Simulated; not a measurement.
# HfNb3F: a trial structure relaxed, part 2 of 3

Aim: relax a trial structure of HfNb3F and see where it ends.

DFT PBE, scalar-relativistic, plane waves, PAW. Earlier steps stand in the parts before.

## (3) Coarse relaxation

input.yaml reads:

```yaml
crystal:
  lattice:
    - [4.01181114, 0.0, 0.0]
    - [0.0, 4.01181114, 0.0]
    - [0.0, 0.0, 4.01181114]
  atoms:
    - { symbol: Hf, position: [0.0, 0.0, 0.0] }
    - { symbol: Nb, position: [0.0, 0.5, 0.0] }
    - { symbol: Nb, position: [0.0, 0.0, 0.5] }
    - { symbol: Nb, position: [0.5, 0.0, 0.0] }
    - { symbol: F, position: [0.5, 0.5, 0.5] }
basis:
  ecutwfc: 420
kpoints:
  mp_grid: { grid: [4, 4, 4] }
hamiltonian:
  xc: pbe
scf:
  occupations: { method: gaussian, width: 0.1 }
  lower_state_search: "off"
output:
  forces: true
  stress: true
  eigenvalues: true
relax:
  adjacent_minimum: "off"
  f_tol: 0.04
  max_steps: 70
  cell: { stress_tol: 0.4 }
```

Launch:

```console
dft run input.yaml --threads 1 --pin off --max-ram 2560MiB --backend cpu --events-out ev --progress --plain --runs-dir out
```

What it wrote:

```text
Warning: RAYON_NUM_THREADS=1 ignored (pool sized by the plan → 1); use --threads N
Engine: dft, x86_64-unknown-linux-gnu
Pseudopotentials: kind: paw
Pseudopotential: Hf, paw, valence charge 26, recommended cutoff 420 eV (normal), Hf.paw
Pseudopotential: Nb, paw, valence charge 13, recommended cutoff 420 eV (normal), Nb.paw
Pseudopotential: F, paw, valence charge 7, recommended cutoff 420 eV (normal), F.paw
Functional definition: PBE
  parameter kappa = 0.804
  parameter beta = 0.06672455060314922
  exchange = pbe_x(kappa = kappa, mu = beta*pi^2/3)
  correlation = pbe_c(beta = beta)
Crystal: 5 atoms, lattice volume = 64.569 Å³
Basis set: ecut = 420 eV, 1237 PW (Γ), exchange–correlation on 54×54×54 points (8 copies of the dense FFT grid, shifted against one another)
Bands: 44, of which v1, the nominal top of the filled ones, is band 36 counted from 1 (35 counted from 0)
Symmetry: 48 space group operations
Space group: Pm-3m (ITA 221), of the structure as read, at distance tolerance 4.0e-5 Å
k-points: 10 of 64
Non-local potential: Hf, projectors of the file, l = 0: 3, l = 1: 2, l = 2: 2, l = 3: 3
Non-local potential: Nb, projectors of the file, l = 0: 3, l = 1: 2, l = 2: 2, l = 3: 1
Non-local potential: F, projectors of the file, l = 0: 2, l = 1: 2, l = 2: 1
PAW form: soft (Blöchl's): semilocal exchange-correlation on the pseudo side does not see the compensation charge
PAW one-centre angular grid: Hf, 590 points (default); XC on 64 Gauss nodes
PAW one-centre angular grid: Nb, 590 points (default); XC on 64 Gauss nodes
PAW one-centre angular grid: F, 110 points (default); XC on 64 Gauss nodes
Initial density: superposition of atomic densities (neutral atoms: chi_scale 0, normalization atom), corrected by the library's trained network
Initial wavefunctions: pseudopotential atomic-orbital guess
Functional: x = pbe(κ = 0.804, μ = 0.2195149727645171), c = pbe(β = 0.06672455060314922)
SCF iter   1: F=—  HF=-30157.599213 eV  |F-HF|=—  |Δ(HF+E_count)|=         —  Δρ=4.02e-2  dr2=6.34e-1  ethr=1.77e-3  ⟨swp⟩=5.7  Hψ=1811  notcnv=0  defer=3
preconditioner: auto → Resta (q_TF=auto, 2.778 Å⁻¹)  ε∞=4.9  [insulator: Δε(μ)=0.171 eV  Ē_g=18.521 eV  σ=0.100 eV  W_gap=0.69  n_scr=26 (ndim 8)  ℏωp=36.5 eV  f_vac=0.000  D(μ)=5.18/eV (n_scr^D=56)  ε∞_Penn≈4.9]
SCF iter   2: F=—  HF=-30157.375160 eV  |F-HF|=—  |Δ(HF+E_count)|=   2.24e-1  Δρ=2.14e-2  dr2=1.51e-1  ethr=8.80e-4  ⟨swp⟩=1.9  Hψ=561  notcnv=0  defer=13
SCF iter   3: F=—  HF=-30157.390642 eV  |F-HF|=—  |Δ(HF+E_count)|=   1.55e-2  Δρ=6.54e-3  dr2=2.86e-2  ethr=2.09e-4  ⟨swp⟩=2.0  Hψ=800  notcnv=0  defer=13
SCF iter   4: F=—  HF=-30157.365497 eV  |F-HF|=—  |Δ(HF+E_count)|=   2.51e-2  Δρ=2.16e-3  dr2=2.11e-3  ethr=3.98e-5  ⟨swp⟩=2.1  Hψ=836  notcnv=0  defer=13
SCF iter   5: F=—  HF=-30157.365268 eV  |F-HF|=—  |Δ(HF+E_count)|=   2.29e-4  Δρ=5.88e-4  dr2=1.76e-4  ethr=2.93e-6  ⟨swp⟩=2.0  Hψ=588  notcnv=0  defer=13
SCF iter   6: F=—  HF=-30157.365265 eV  |F-HF|=—  |Δ(HF+E_count)|=   3.00e-6  Δρ=1.45e-4  dr2=1.03e-5  ethr=2.45e-7  ⟨swp⟩=2.0  Hψ=509  notcnv=0  defer=13
SCF iter   7: F=—  HF=-30157.364943 eV  |F-HF|=—  |Δ(HF+E_count)|=   3.22e-4  Δρ=3.29e-5  dr2=4.93e-7  ethr=1.43e-8  ⟨swp⟩=2.1  Hψ=784  notcnv=0  defer=13
SCF iter   8: F=-30157.364943 eV  HF=-30157.364943 eV  |F-HF|=1.81e-8  |Δ(HF+E_count)|=   3.85e-8  Δρ=6.18e-6  dr2=2.54e-8  ethr=1.39e-10  ⟨swp⟩=10.3  Hψ=1906  notcnv=0
SCF 1 converged in 8 iterations: F = -30157.364943 eV  dr2 = 2.54e-8
relax step   1: F+E_penalty+E_count = -30157.36494290 eV  Δ(F+E_penalty+E_count) = +0.000e0 eV  max|allowed force component| = 1.641e-28 eV/Å  Δτ_max = 0.0000 Å  P = +168.534 GPa  Ω = 64.569 Å³  (8 SCF iters, dr2 threshold 1.00e-7 eV, accepted)
Crystal: 5 atoms, lattice volume = 74.480 Å³
Basis set: ecut = 420 eV, 1419 PW (Γ), exchange–correlation on 54×54×54 points (8 copies of the dense FFT grid, shifted against one another)
Initial density: handed on by an earlier stage of this run
Initial wavefunctions: those handed on with the density
SCF iter   1: F=—  HF=-30166.555654 eV  |F-HF|=—  |Δ(HF+E_count)|=         —  Δρ=5.86e-2  dr2=5.56e0  ethr=3.10e-3  ⟨swp⟩=8.1  Hψ=1834  notcnv=0
preconditioner: auto → Kerker (q_TF=auto, 2.713 Å⁻¹)  [metal: Δε(μ)=0.022 eV  Ē_g=17.268 eV  σ=0.100 eV  W_gap=0.12  n_scr=26 (ndim 8)  ℏωp=34.0 eV  f_vac=0.000  D(μ)=8.02/eV (n_scr^D=92)]
SCF iter   2: F=—  HF=-30165.870458 eV  |F-HF|=—  |Δ(HF+E_count)|=   6.85e-1  Δρ=2.85e-2  dr2=1.89e0  ethr=3.10e-3  ⟨swp⟩=2.0  Hψ=668  notcnv=0  defer=9
SCF iter   3: F=—  HF=-30165.617052 eV  |F-HF|=—  |Δ(HF+E_count)|=   2.53e-1  Δρ=1.39e-2  dr2=3.26e-1  ethr=2.62e-3  ⟨swp⟩=2.0  Hψ=756  notcnv=0  defer=20
SCF iter   4: F=—  HF=-30165.426877 eV  |F-HF|=—  |Δ(HF+E_count)|=   1.90e-1  Δρ=1.09e-2  dr2=7.05e-2  ethr=4.53e-4  ⟨swp⟩=2.3  Hψ=755  notcnv=0  defer=18
SCF iter   5: F=—  HF=-30165.416641 eV  |F-HF|=—  |Δ(HF+E_count)|=   1.02e-2  Δρ=4.84e-3  dr2=2.55e-2  ethr=9.79e-5  ⟨swp⟩=2.0  Hψ=818  notcnv=0  defer=18
SCF iter   6: F=—  HF=-30165.413597 eV  |F-HF|=—  |Δ(HF+E_count)|=   3.04e-3  Δρ=3.85e-3  dr2=9.46e-3  ethr=3.54e-5  ⟨swp⟩=2.0  Hψ=670  notcnv=0  defer=18
SCF iter   7: F=—  HF=-30165.412110 eV  |F-HF|=—  |Δ(HF+E_count)|=   1.49e-3  Δρ=9.61e-4  dr2=4.29e-4  ethr=1.31e-5  ⟨swp⟩=2.0  Hψ=635  notcnv=0  defer=18
SCF iter   8: F=—  HF=-30165.411530 eV  |F-HF|=—  |Δ(HF+E_count)|=   5.80e-4  Δρ=1.50e-4  dr2=1.47e-5  ethr=5.96e-7  ⟨swp⟩=2.0  Hψ=578  notcnv=0  defer=18
SCF iter   9: F=—  HF=-30165.411521 eV  |F-HF|=—  |Δ(HF+E_count)|=   9.63e-6  Δρ=4.94e-5  dr2=1.88e-6  ethr=2.05e-8  ⟨swp⟩=2.0  Hψ=711  notcnv=0  defer=18
SCF iter  10: F=-30165.411520 eV  HF=-30165.411520 eV  |F-HF|=3.07e-8  |Δ(HF+E_count)|=   3.29e-7  Δρ=7.69e-6  dr2=5.38e-8  ethr=6.94e-10  ⟨swp⟩=10.9  Hψ=2179  notcnv=0
SCF 2 converged in 10 iterations: F = -30165.411520 eV  dr2 = 5.38e-8
relax step   2: F+E_penalty+E_count = -30165.41152036 eV  Δ(F+E_penalty+E_count) = -8.047e0 eV  max|allowed force component| = 4.691e-29 eV/Å  Δτ_max = 0.0000 Å  P = +100.145 GPa  Ω = 74.480 Å³  energy of the carried Pulay correction = -4.125e-2 eV  (10 SCF iters, dr2 threshold 5.00e-7 eV, accepted)
Crystal: 5 atoms, lattice volume = 85.356 Å³
Basis set: ecut = 420 eV, 1743 PW (Γ), exchange–correlation on 54×54×54 points (8 copies of the dense FFT grid, shifted against one another)
SCF iter   1: F=—  HF=-30171.621852 eV  |F-HF|=—  |Δ(HF+E_count)|=         —  Δρ=5.21e-2  dr2=5.00e0  ethr=3.10e-3  ⟨swp⟩=6.7  Hψ=1531  notcnv=0
preconditioner: auto → Kerker (q_TF=auto, 2.652 Å⁻¹)  [metal: Δε(μ)=0.052 eV  Ē_g=15.710 eV  σ=0.100 eV  W_gap=0.28  n_scr=26 (ndim 8)  ℏωp=31.0 eV  f_vac=0.000  D(μ)=8.76/eV (n_scr^D=122)]
SCF iter   2: F=—  HF=-30170.942094 eV  |F-HF|=—  |Δ(HF+E_count)|=   6.80e-1  Δρ=2.28e-2  dr2=1.37e0  ethr=3.10e-3  ⟨swp⟩=2.0  Hψ=744  notcnv=0  defer=11
SCF iter   3: F=—  HF=-30170.694012 eV  |F-HF|=—  |Δ(HF+E_count)|=   2.48e-1  Δρ=1.12e-2  dr2=3.30e-1  ethr=1.90e-3  ⟨swp⟩=2.0  Hψ=749  notcnv=0  defer=19
SCF iter   4: F=—  HF=-30170.582110 eV  |F-HF|=—  |Δ(HF+E_count)|=   1.12e-1  Δρ=7.58e-3  dr2=7.12e-2  ethr=4.59e-4  ⟨swp⟩=2.1  Hψ=661  notcnv=0  defer=19
SCF iter   5: F=—  HF=-30170.563256 eV  |F-HF|=—  |Δ(HF+E_count)|=   1.89e-2  Δρ=3.11e-3  dr2=8.73e-3  ethr=9.89e-5  ⟨swp⟩=2.0  Hψ=732  notcnv=0  defer=19
SCF iter   6: F=—  HF=-30170.563126 eV  |F-HF|=—  |Δ(HF+E_count)|=   1.30e-4  Δρ=1.30e-3  dr2=9.60e-4  ethr=1.21e-5  ⟨swp⟩=2.0  Hψ=597  notcnv=0  defer=19
SCF iter   7: F=—  HF=-30170.563176 eV  |F-HF|=—  |Δ(HF+E_count)|=   5.01e-5  Δρ=2.70e-4  dr2=3.71e-5  ethr=1.33e-6  ⟨swp⟩=2.1  Hψ=665  notcnv=0  defer=19
SCF iter   8: F=—  HF=-30170.562746 eV  |F-HF|=—  |Δ(HF+E_count)|=   4.30e-4  Δρ=1.19e-4  dr2=8.89e-6  ethr=5.15e-8  ⟨swp⟩=2.1  Hψ=774  notcnv=0  defer=19
SCF iter   9: F=—  HF=-30170.562745 eV  |F-HF|=—  |Δ(HF+E_count)|=   1.09e-6  Δρ=2.77e-5  dr2=6.70e-7  ethr=1.23e-8  ⟨swp⟩=2.0  Hψ=763  notcnv=0  defer=19
SCF iter  10: F=-30170.562745 eV  HF=-30170.562745 eV  |F-HF|=3.19e-9  |Δ(HF+E_count)|=   1.88e-7  Δρ=3.16e-6  dr2=5.78e-9  ethr=6.94e-10  ⟨swp⟩=10.9  Hψ=1995  notcnv=0
SCF 3 converged in 10 iterations: F = -30170.562745 eV  dr2 = 5.78e-9
relax step   3: F+E_penalty+E_count = -30170.56274472 eV  Δ(F+E_penalty+E_count) = -5.151e0 eV  max|allowed force component| = 7.059e-30 eV/Å  Δτ_max = 0.0000 Å  P = +54.685 GPa  Ω = 85.356 Å³  energy of the carried Pulay correction = -8.031e-2 eV  (10 SCF iters, dr2 threshold 5.00e-7 eV, accepted)
[... 14 lines left out ...]
relax step   4: F+E_penalty+E_count = -30173.24471491 eV  Δ(F+E_penalty+E_count) = -2.682e0 eV  max|allowed force component| = 3.177e-30 eV/Å  Δτ_max = 0.0000 Å  P = +21.361 GPa  Ω = 97.243 Å³  energy of the carried Pulay correction = -1.171e-1 eV  (9 SCF iters, dr2 threshold 5.00e-7 eV, accepted)
[... 13 lines left out ...]
relax step   5: F+E_penalty+E_count = -30173.93307419 eV  Δ(F+E_penalty+E_count) = -6.884e-1 eV  max|allowed force component| = 7.126e-30 eV/Å  Δτ_max = 0.0000 Å  P = +3.607 GPa  Ω = 106.749 Å³  energy of the carried Pulay correction = -1.430e-1 eV  (9 SCF iters, dr2 threshold 5.00e-7 eV, accepted)
[... 11 lines left out ...]
relax step   6: F+E_penalty+E_count = -30173.95232569 eV  Δ(F+E_penalty+E_count) = -1.925e-2 eV  max|allowed force component| = 6.239e-29 eV/Å  Δτ_max = 0.0000 Å  P = -0.254 GPa  Ω = 109.219 Å³  energy of the carried Pulay correction = -1.493e-1 eV  (7 SCF iters, dr2 threshold 5.00e-7 eV, accepted)
[... 13 lines left out ...]
relax step   7: F+E_penalty+E_count = -30174.97318286 eV  Δ(F+E_penalty+E_count) = -1.021e0 eV  max|allowed force component| = 4.544e-29 eV/Å  Δτ_max = 0.0000 Å  P = +9.530 GPa  Ω = 109.219 Å³  stress off target by 9.53e0 GPa  SCF on the basis re-selected at this cell (its energy is not comparable with the rows above)  (8 SCF iters)
[... 15 lines left out ...]
relax step   8: F+E_penalty+E_count = -30175.22586457 eV  Δ(F+E_penalty+E_count) = -2.527e-1 eV  max|allowed force component| = 3.392e-30 eV/Å  Δτ_max = 0.0000 Å  P = +3.904 GPa  Ω = 115.569 Å³  energy of the carried Pulay correction = -7.928e-3 eV  (9 SCF iters, dr2 threshold 5.00e-7 eV, accepted)
[... 14 lines left out ...]
relax step   9: F+E_penalty+E_count = -30175.28113258 eV  Δ(F+E_penalty+E_count) = -5.527e-2 eV  max|allowed force component| = 4.360e-29 eV/Å  Δτ_max = 0.0000 Å  P = -0.339 GPa  Ω = 121.974 Å³  energy of the carried Pulay correction = -2.016e-2 eV  (9 SCF iters, dr2 threshold 5.00e-7 eV, accepted)
Basis set: ecut = 420 eV, 2373 PW (Γ), exchange–correlation on 72×72×72 points (8 copies of the dense FFT grid, shifted against one another)
iter 1 solved again at ethr=3.08e-7 eV; its pass at ethr=3.10e-3 eV (dr2=2.22e-4 eV) is discarded
SCF iter   1: F=—  HF=-30175.301804 eV  |F-HF|=—  |Δ(HF+E_count)|=         —  Δρ=7.93e-4  dr2=1.45e-4  ethr=3.08e-7  ⟨swp⟩=3.1  Hψ=2665  notcnv=0
preconditioner: auto → Kerker (q_TF=auto, 2.499 Å⁻¹)  [metal: Δε(μ)=0.015 eV  Ē_g=6.882 eV  σ=0.100 eV  W_gap=0.08  n_scr=26 (ndim 8)  ℏωp=21.3 eV  f_vac=0.000  D(μ)=8.64/eV (n_scr^D=80)]
SCF iter   2: F=—  HF=-30175.301935 eV  |F-HF|=—  |Δ(HF+E_count)|=   1.32e-4  Δρ=3.41e-4  dr2=1.83e-5  ethr=2.01e-7  ⟨swp⟩=2.0  Hψ=593  notcnv=0
SCF iter   3: F=—  HF=-30175.301955 eV  |F-HF|=—  |Δ(HF+E_count)|=   1.94e-5  Δρ=7.38e-5  dr2=2.38e-6  ethr=2.54e-8  ⟨swp⟩=2.0  Hψ=619  notcnv=0
SCF iter   4: F=—  HF=-30175.301956 eV  |F-HF|=—  |Δ(HF+E_count)|=   1.08e-6  Δρ=3.23e-5  dr2=6.12e-7  ethr=3.30e-9  ⟨swp⟩=2.0  Hψ=766  notcnv=0
SCF iter   5: F=—  HF=-30175.301956 eV  |F-HF|=—  |Δ(HF+E_count)|=   2.40e-8  Δρ=3.29e-6  dr2=1.06e-8  ethr=8.50e-10  ⟨swp⟩=2.0  Hψ=777  notcnv=0
SCF iter   6: F=-30175.301956 eV  HF=-30175.301956 eV  |F-HF|=8.73e-11  |Δ(HF+E_count)|=   7.05e-9  Δρ=8.58e-7  dr2=1.24e-9  ethr=4.44e-12  ⟨swp⟩=4.0  Hψ=1399  notcnv=0
SCF 10 converged in 6 iterations: F = -30175.301956 eV  dr2 = 1.24e-9
relax step  10: F+E_penalty+E_count = -30175.30195572 eV  Δ(F+E_penalty+E_count) = -2.082e-2 eV  max|allowed force component| = 2.835e-29 eV/Å  Δτ_max = 0.0000 Å  P = -0.306 GPa  Ω = 121.974 Å³  stress off target by 3.06e-1 GPa  SCF on the basis re-selected at this cell (its energy is not comparable with the rows above)  (6 SCF iters)
basis re-selected at this cell: Δ(F+E_penalty+E_count) = -2.082e-2 eV, ΔP = +0.033 GPa vs the last step (what re-selecting the basis moved, of the pressure what is left beyond the Pulay correction that the steps carried, after the strain that the cell walked since its last selection, with what the two solves' SCF thresholds leave and, on support functions, any second-order correction that the steps lacked; it is no measure of the basis error at this ecutwfc). The dense FFT grid was sized anew with the basis: this SCF ran on 36×36×36 points, the steps before it on 32×32×32, so part of this shift can come from that change (see relax.cell in the input reference). This SCF's stress stands 3.06e-1 GPa from its target on what of the cell is left free (relax.cell.stress_tol is 4.00e-1 GPa) and its largest allowed force component is 2.83e-29 eV/Å (relax.f_tol is 4.00e-2 eV/Å): within both
SCF converged after 6 iterations
Free energy (F): -30175.301956 eV
Harris-Foulkes:  -30175.301956 eV  (|F-HF|=8.73e-11)
Internal energy: -30175.258727 eV  (E = F + TS)
E sigma→0 (E₀):  -30175.280341 eV
Entropy (-TS):   -0.043229 eV (-8.646 meV/atom)
Fermi energy:    10.416429 eV
--- Per-component energies (eV) ---
  E_band       = -673.153942
  E_kinetic    = 1815.440262
  E_local      = -11959.952206  (includes V_loc(G=0)·N_el)
  E_nonlocal   = -800.574795
  E_hartree    = 5125.802376
  E_xc         = -901.025390
  E_vxc        = -999.785823  (∫ρ·V_xc dr)
  E_paw        = -16354.695500  (= ΣΔE_a)
  E_vpaw       = 1020.108928  (= ΣTr[D̂ρ^β])
  E_aug_tail   = 0.002044  (compensation charges beyond the density's cutoff)
  E_ewald      = -7100.255518
  E_smearing   = -0.043229  (= −TS)
  E_closure    = -0.000000  (closes the sum)
  Σ components = -30175.301956   (vs F -30175.301956, Δ=0.00e0)
--- Forces (eV/Å), atoms counted from 1 ---
  atom   1  Hf     0.00000000    -0.00000000    -0.00000000
  atom   2  Nb    -0.00000000    -0.00000000    -0.00000000
  atom   3  Nb    -0.00000000    -0.00000000     0.00000000
  atom   4  Nb    -0.00000000     0.00000000    -0.00000000
  atom   5  F      0.00000000     0.00000000     0.00000000
  max |Σ_I F_I| component: 3.23e-29 eV/Å
--- Stress (GPa, compression-positive) ---
       -0.306454       0.000000      -0.000000
        0.000000      -0.306454       0.000000
       -0.000000       0.000000      -0.306454
  P = ⅓ Tr σ = -0.3065 GPa (-3.065 kbar)
--- Band table (eV; the first three rows and the last of 10) ---
  k-point 0: bands = ["-50.0242", "-44.7475", "-44.7475", "-44.7434", "-21.6070", "-21.6070", "-21.6070", "-20.8563", "-20.8563", "-20.8563", "-20.8387", "-20.8387", "-20.8387", "-18.0722", "-18.0722", "-18.0722", "-10.5898", "0.0136", "0.0136", "0.0136", "0.0148", "0.0148", "0.0148", "0.0281", "5.8954", "7.1434", "7.1434", "7.1434", "7.7403", "7.7403", "7.7403", "8.0358", "8.0358", "9.0403", "9.4808", "9.4808", "11.4926", "11.4926", "11.4926", "12.7122", "12.7944", "12.7944", "12.7944", "13.6501"]
  k-point 1: bands = ["-50.0220", "-44.7528", "-44.7474", "-44.7445", "-21.5950", "-21.5950", "-21.3087", "-20.8613", "-20.8613", "-20.8570", "-20.8444", "-20.8444", "-20.8375", "-18.4812", "-18.0776", "-18.0776", "-10.5887", "-0.0034", "0.0080", "0.0080", "0.0141", "0.0141", "0.0145", "0.0278", "6.1955", "7.1939", "7.3915", "7.3915", "7.6652", "7.9155", "7.9155", "8.1003", "8.6460", "9.4849", "9.7750", "9.7808", "11.3398", "11.3449", "11.3449", "11.6276", "11.6276", "12.1846", "12.2728", "12.7952"]
  k-point 2: bands = ["-50.0197", "-44.7590", "-44.7474", "-44.7447", "-21.5826", "-21.5826", "-20.9210", "-20.8696", "-20.8696", "-20.8576", "-20.8471", "-20.8471", "-20.8105", "-19.0028", "-18.0830", "-18.0830", "-10.5875", "-0.0182", "0.0020", "0.0020", "0.0141", "0.0141", "0.0141", "0.0275", "6.3761", "7.2471", "7.4776", "7.4776", "7.6972", "8.1575", "8.5512", "8.5512", "9.3052", "9.8476", "10.2198", "10.2198", "10.3066", "10.5090", "11.1887", "11.5802", "11.5851", "11.6074", "11.6074", "12.7960"]
  k-point 9: bands = ["-50.0107", "-44.7589", "-44.7589", "-44.7589", "-20.9400", "-20.9400", "-20.9400", "-20.8862", "-20.8007", "-20.8007", "-20.8007", "-20.7719", "-20.7719", "-19.0559", "-19.0559", "-19.0559", "-10.5867", "-0.0272", "-0.0272", "-0.0272", "-0.0007", "-0.0007", "-0.0007", "0.0261", "7.5544", "7.5544", "7.5544", "8.6957", "8.6957", "8.6957", "9.6121", "10.1825", "10.1825", "10.1825", "10.7562", "10.8098", "10.8098", "10.8098", "11.6097", "11.6097", "11.6097", "11.9597", "11.9597", "12.5880"]
--- Relaxed structure (8 steps of the walk, 8 accepted, 2 SCFs on fresh bases) ---
  F+E_penalty+E_count = -30175.30195572 eV   max|allowed force component| = 2.835e-29 eV/Å   (the final SCF, on the basis selected at the relaxed cell)
  cell:  # Å, volume = 121.9739 Å³
    - [4.959322564321328, -2.2148194360453212e-33, 3.723464559148656e-33]
    - [-2.7284007545485847e-33, 4.959322564321328, -6.4197664812907865e-34]
    - [4.237045877651919e-33, -6.4197664812907865e-34, 4.959322564321328]
  atoms:
    - { symbol: Hf, position: [-2.2034981548849843e-33, 2.24030313495862e-34, -5.920801142394376e-35] }
    - { symbol: Nb, position: [1.0929478865551896e-33, 0.49999999999999994, -1.1201515674790695e-35] }
    - { symbol: Nb, position: [8.529154078093542e-34, 4.000541312433465e-35, 0.49999999999999994] }
    - { symbol: Nb, position: [0.49999999999999994, -5.280714532404411e-34, -3.200433049942954e-36] }
    - { symbol: F, position: [0.49999999999999994, 0.49999999999999994, 0.49999999999999994] }
```

Wall time 32 s (1 thread of Intel Xeon Platinum 8259CL at 2.50GHz (Skylake/Cascade Lake), shared host); peak memory 0.49 GiB.

Relaxation path:

```
step  energy from step 1 (eV/cell)  largest force component (eV/Å)  pressure (GPa)  volume (Å³)
   1                        0.0000                          0.0000          168.53        64.57
   2                       -8.0466                          0.0000          100.14        74.48
   3                      -13.1978                          0.0000           54.69        85.36
   4                      -15.8798                          0.0000           21.36        97.24
   5                      -16.5681                          0.0000            3.61       106.75
   6                      -16.5874                          0.0000           -0.25       109.22
   7                      -17.6082                          0.0000            9.53       109.22
   8                      -17.8609                          0.0000            3.90       115.57
   9                      -17.9162                          0.0000           -0.34       121.97
  10                      -17.9370                          0.0000           -0.31       121.97
```

Step 1 is the start. Steps 7, 10 each repeat the geometry before them on a plane-wave basis chosen anew, so the energy can jump there without any move.

|  | before | after | change |
| --- | --- | --- | --- |
| a (Å) | 4.012 | 4.959 | +23.6 % |
| b (Å) | 4.012 | 4.959 | +23.6 % |
| c (Å) | 4.012 | 4.959 | +23.6 % |
| volume (Å³/atom) | 12.91 | 24.39 | +88.9 % |
| shortest distance (Å) | 2.006 | 2.480 | +23.6 % |
| space group (0.01 Å) | Pm-3m | Pm-3m | same |

Forces and stress were held to the start's 48 operations: a distortion of lower symmetry was not tested.

(Continued in part 3 of 3.)
